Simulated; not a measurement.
**Molecular dynamics of Ba4Li7Mg8Si8, charge -1**

input.yaml

```yaml
crystal:
  lattice:
    - [-4.580702, -2.64467, 8.721271]
    - [4.580702, -2.64467, 8.721271]
    - [0.0, 5.289339, 8.721271]
  atoms:
    - { symbol: Ba, position: [0.0, 0.0, 0.0] }
    - { symbol: Li, position: [0.429556, 0.429556, 0.429556] }
    - { symbol: Mg, position: [0.864322, 0.864322, 0.864322] }
    - { symbol: Mg, position: [0.135678, 0.135678, 0.135678] }
    - { symbol: Si, position: [0.757899, 0.757899, 0.757899] }
    - { symbol: Si, position: [0.242101, 0.242101, 0.242101] }
    - { symbol: Ba, position: [0.5, 0.5, 0.0] }
    - { symbol: Li, position: [0.070444, 0.070444, 0.570444] }
    - { symbol: Li, position: [0.929556, 0.929556, 0.429556] }
    - { symbol: Mg, position: [0.364322, 0.364322, 0.864322] }
    - { symbol: Mg, position: [0.635678, 0.635678, 0.135678] }
    - { symbol: Si, position: [0.257899, 0.257899, 0.757899] }
    - { symbol: Si, position: [0.742101, 0.742101, 0.242101] }
    - { symbol: Ba, position: [0.5, 0.0, 0.5] }
    - { symbol: Li, position: [0.070444, 0.570444, 0.070444] }
    - { symbol: Li, position: [0.929556, 0.429556, 0.929556] }
    - { symbol: Mg, position: [0.364322, 0.864322, 0.364322] }
    - { symbol: Mg, position: [0.635678, 0.135678, 0.635678] }
    - { symbol: Si, position: [0.257899, 0.757899, 0.257899] }
    - { symbol: Si, position: [0.742101, 0.242101, 0.742101] }
    - { symbol: Ba, position: [0.0, 0.5, 0.5] }
    - { symbol: Li, position: [0.570444, 0.070444, 0.070444] }
    - { symbol: Li, position: [0.429556, 0.929556, 0.929556] }
    - { symbol: Mg, position: [0.864322, 0.364322, 0.364322] }
    - { symbol: Mg, position: [0.135678, 0.635678, 0.635678] }
    - { symbol: Si, position: [0.757899, 0.257899, 0.257899] }
    - { symbol: Si, position: [0.242101, 0.742101, 0.742101] }
total_charge: -1
basis:
  ecutwfc: 420.0
kpoints:
  mp_grid: { grid: [1, 1, 1] }
hamiltonian:
  xc: pbe
  dispersion: d3bj
scf:
  occupations: { method: fermi_dirac, width: 0.05 }
  lower_state_search: "off"
md:
  timestep: 1
  n_steps: 160
  ensemble: nvt_langevin
  temperature: 1200.0
  initial_velocities: maxwell_boltzmann
  seed: 168393
  friction: 0.01
```

Command:

```bash
$ dft run input.yaml --threads 1 --pin off --max-ram 3072MiB --backend cpu --events-out ev --progress --plain --runs-dir out
```

It starts from an unrelaxed structure (largest force component 0.43 eV/Å).

Output, in part (step lines):

```
md step     0: t =     0.00 fs  T =  1155.6 K  F+E_penalty+E_count = -45710.90530909 eV  E_kin = 4.032912 eV  (12 SCF iters)
md step     1: t =     1.00 fs  T =  1144.1 K  F+E_penalty+E_count = -45710.89902879 eV  E_kin = 3.992784 eV  (8 SCF iters)
md step     2: t =     2.00 fs  T =  1132.4 K  F+E_penalty+E_count = -45710.88255740 eV  E_kin = 3.952138 eV  (8 SCF iters)
md step     3: t =     3.00 fs  T =  1124.0 K  F+E_penalty+E_count = -45710.85562573 eV  E_kin = 3.922951 eV  (8 SCF iters)
md step     4: t =     4.00 fs  T =  1113.5 K  F+E_penalty+E_count = -45710.81685660 eV  E_kin = 3.886241 eV  (8 SCF iters)
md step     5: t =     5.00 fs  T =  1053.3 K  F+E_penalty+E_count = -45710.76795328 eV  E_kin = 3.676057 eV  (5 SCF iters)
md step     6: t =     6.00 fs  T =  1074.7 K  F+E_penalty+E_count = -45710.70785828 eV  E_kin = 3.750765 eV  (5 SCF iters)
md step     7: t =     7.00 fs  T =  1097.1 K  F+E_penalty+E_count = -45710.63645146 eV  E_kin = 3.828858 eV  (5 SCF iters)
[... lines left out ...]
md step   160: t =   160.00 fs  T =  1295.1 K  F+E_penalty+E_count = -45707.88514456 eV  E_kin = 4.519767 eV  (7 SCF iters)
```

The steps, from the saved trajectory:

| time (fs) | T (K) | potential energy less start (eV) |
| --- | --- | --- |
| 0.0 | 1156 | 0.000 |
| 5.0 | 1053 | 0.137 |
| 10.0 | 1055 | 0.523 |
| 15.0 | 957 | 1.023 |
| 20.0 | 852 | 1.498 |
| 25.0 | 926 | 1.840 |
| 30.0 | 1026 | 1.988 |
| 35.0 | 1023 | 2.068 |
| 40.0 | 908 | 2.162 |
| 45.0 | 979 | 2.283 |
| 50.0 | 999 | 2.403 |
| 55.0 | 967 | 2.315 |
| 60.0 | 1018 | 2.236 |
| 65.0 | 1042 | 2.335 |
| 70.0 | 986 | 2.656 |
| 75.0 | 948 | 2.889 |
| 80.0 | 893 | 3.065 |
| 85.0 | 906 | 3.304 |
| 90.0 | 827 | 3.511 |
| 95.0 | 869 | 3.548 |
| 100.0 | 930 | 3.386 |
| 105.0 | 1055 | 3.291 |
| 110.0 | 976 | 3.393 |
| 115.0 | 925 | 3.598 |
| 120.0 | 941 | 3.737 |
| 125.0 | 975 | 3.715 |
| 130.0 | 1039 | 3.556 |
| 135.0 | 1140 | 3.431 |
| 140.0 | 1142 | 3.436 |
| 145.0 | 1114 | 3.463 |
| 150.0 | 1103 | 3.478 |
| 155.0 | 1205 | 3.309 |
| 160.0 | 1295 | 3.020 |

All steps were run. The mean temperature of the second half is 16 % below the set value. A run of 0.16 ps of so small a system gives no equilibrium averages. Limits of this set-up: coarse k mesh, charged cell in a uniform background, uncorrected.

Mean squared displacements from the first frame to the last, about the centre of mass: Ba 0.05 Å², Li 0.31 Å², Mg 0.24 Å², Si 0.17 Å².

Last frame:

```xyz
27
Lattice="-4.5807 -2.6447 8.7213 4.5807 -2.6447 8.7213 0.0000 5.2893 8.7213" Properties=species:S:1:pos:R:3
Ba -0.034 -0.097 0.145
Li 0.112 -0.137 11.243
Mg 0.114 0.145 22.756
Mg 0.711 0.165 3.844
Si 0.148 -0.033 19.656
Si 0.305 -0.427 6.740
Ba 0.191 -2.986 8.656
Li -0.383 2.376 6.601
Li 0.109 -2.726 19.404
Mg 0.147 2.191 13.820
Mg -0.067 -2.578 12.496
Si 0.218 2.686 10.954
Si 0.145 -2.265 15.326
Ba -2.167 1.349 8.784
Li 2.345 -1.605 6.419
Li -2.046 1.341 19.129
Mg 1.968 -1.235 14.041
Mg -2.242 1.523 12.151
Si 2.745 -1.487 11.416
Si -2.323 1.491 15.536
Ba 2.522 1.004 8.652
Li -2.335 -1.300 6.794
Li 2.688 1.250 19.683
Mg -1.892 -0.663 14.013
Mg 2.747 1.286 12.036
Si -1.789 -1.425 10.941
Si 2.534 1.374 14.845
```

Time of the run: 13 min on 1 thread of Intel(R) Xeon(R) Platinum 8259CL CPU @ 2.50GHz (Skylake/Cascade Lake), with other jobs on the host, peak memory 0.83 GiB.
